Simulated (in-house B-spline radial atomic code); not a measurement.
**Mo⁵⁺: a fraction of an electron removed from 4d**

The exact energy is linear between whole electron numbers. How far does HSE06 stray from that for Mo⁵⁺, with charge removed from 4d step by step?

The numbers are computed with in-house B-spline radial atomic code version 1 (scalar-relativistic (spin-free one-electron X2C) HSE06, spin-polarised, spherical fractional occupations, Fermi nucleus, basis-set limit), except any that are marked as measured or tabulated.

**1. Starting point**

| Quantity | Value |
| --- | --- |
| element | molybdenum (Z = 42) |
| charge | +5 |
| electrons | 37 |
| configuration | [Kr] 4d1 |
| Hamiltonian | scalar-relativistic (X2C) |
| nucleus | Fermi, rms radius 4.409 fm |

Outer shells as boxes (Hund's rule):

[Kr] 4d1
```
[Kr] core
4d [↑ ][  ][  ][  ][  ]
```

Where spins are not typed, each open shell is filled with up spins first.

**2. The start, at fraction 0**

The run's settings:

```ini
Z = 42
electrons = 37.0
configuration = [Kr] 4d1
hamiltonian = x2c
method = hse06
spin_polarised = True
nucleus = fermi
rms_radius = 4.4091
mass_number = 98
atomic_mass = 97.905403609
speed_of_light = 137.035999084
```

**3. 0.1 electron removed from 4d**

The settings differ from step 2 so:

```diff
@@ -1,4 +1,4 @@
 Z = 42
-electrons = 37.0
-configuration = [Kr] 4d1
+electrons = 36.9
+configuration = [Kr] 4d0.9
 hamiltonian = x2c
```

**4. 0.2 electron removed from 4d**

The settings differ from step 3 so:

```diff
@@ -1,4 +1,4 @@
 Z = 42
-electrons = 36.9
-configuration = [Kr] 4d0.9
+electrons = 36.8
+configuration = [Kr] 4d0.8
 hamiltonian = x2c
```

**5. 0.3 electron removed from 4d**

The settings differ from step 4 so:

```diff
@@ -1,4 +1,4 @@
 Z = 42
-electrons = 36.8
-configuration = [Kr] 4d0.8
+electrons = 36.7
+configuration = [Kr] 4d0.7
 hamiltonian = x2c
```

**6. 0.39 electron removed from 4d**

The settings differ from step 5 so:

```diff
@@ -1,4 +1,4 @@
 Z = 42
-electrons = 36.7
-configuration = [Kr] 4d0.7
+electrons = 36.61
+configuration = [Kr] 4d0.61
 hamiltonian = x2c
```

**7. 0.5 electron removed from 4d**

The settings differ from step 6 so:

```diff
@@ -1,4 +1,4 @@
 Z = 42
-electrons = 36.61
-configuration = [Kr] 4d0.61
+electrons = 36.5
+configuration = [Kr] 4d0.5
 hamiltonian = x2c
```

**8. 0.51 electron removed from 4d**

The settings differ from step 7 so:

```diff
@@ -1,4 +1,4 @@
 Z = 42
-electrons = 36.5
-configuration = [Kr] 4d0.5
+electrons = 36.49
+configuration = [Kr] 4d0.49
 hamiltonian = x2c
```

**9. 0.74 electron removed from 4d**

The settings differ from step 8 so:

```diff
@@ -1,4 +1,4 @@
 Z = 42
-electrons = 36.49
-configuration = [Kr] 4d0.49
+electrons = 36.26
+configuration = [Kr] 4d0.26
 hamiltonian = x2c
```

**10. 0.81 electron removed from 4d**

The settings differ from step 9 so:

```diff
@@ -1,4 +1,4 @@
 Z = 42
-electrons = 36.26
-configuration = [Kr] 4d0.26
+electrons = 36.19
+configuration = [Kr] 4d0.19
 hamiltonian = x2c
```

**11. 0.92 electron removed from 4d**

The settings differ from step 10 so:

```diff
@@ -1,4 +1,4 @@
 Z = 42
-electrons = 36.19
-configuration = [Kr] 4d0.19
+electrons = 36.08
+configuration = [Kr] 4d0.08
 hamiltonian = x2c
```

**12. 1 electron removed from 4d**

The settings differ from step 11 so:

```diff
@@ -1,4 +1,4 @@
 Z = 42
-electrons = 36.08
-configuration = [Kr] 4d0.08
+electrons = 36.0
+configuration = [Ar] 3d10 4s2 4p6
 hamiltonian = x2c
```

**Question.** How does the energy change with the fraction, and which way and how far does it bend from the straight line between the ends?

The runs gave:

| fraction | energy change (eV) | less the straight line (eV) | level 4d up (eV) | sum of <r²> (bohr²) |
| --- | --- | --- | --- | --- |
| 0 | 0.0000 | 0.0000 | -60.379 | 18.423 |
| 0.1 | 6.1074 | -0.6363 | -61.771 | 18.118 |
| 0.2 | 12.3545 | -1.1329 | -63.170 | 17.817 |
| 0.3 | 18.7417 | -1.4894 | -64.576 | 17.521 |
| 0.39 | 24.6108 | -1.6896 | -65.848 | 17.258 |
| 0.5 | 31.9399 | -1.7786 | -67.409 | 16.942 |
| 0.51 | 32.6147 | -1.7782 | -67.551 | 16.913 |
| 0.74 | 48.5295 | -1.3738 | -70.843 | 16.269 |
| 0.81 | 53.5239 | -1.1000 | -71.852 | 16.077 |
| 0.92 | 61.5151 | -0.5269 | -73.442 | 15.780 |
| 1 | 67.4369 | 0.0000 | empty | 15.566 |

**Reading.** From fraction 0 to 1 the energy changes by 67.437 eV. It sags under the straight line by up to 1.78 eV (at 0.5); exact theory is straight between whole electron numbers, so this convex bend is an error (delocalisation) that favours fractional charges. Slater's transition state, the slope from the orbital energy at fraction 0.5 (Janak's theorem), gives 67.409 eV for the whole step. The tabulated ionisation energy is 68.827 ± 0.00021 eV (measured; NIST Atomic Spectra Database), so the whole step is off by -1.39 eV, and minus the highest level at fraction 0 (60.379 eV) by -8.45 eV. Spin-orbit coupling is left out. Open shells are averaged (over orientations, and over spins where the run is restricted), while tables refer to the lowest levels. Here exact exchange is taken at spherical fractional occupations, which leaves self-interaction in open p, d and f shells; that spoils the energies somewhat, at whole numbers too.

**Sources of the measured values.**

From NIST Atomic Spectra Database: ionisation energy of Mo⁵⁺ 68.827 eV.

Cost: 11 timed runs behind this took 0.48 to 0.65 s of wall time each (median 0.52 s), on one thread (processor not recorded).
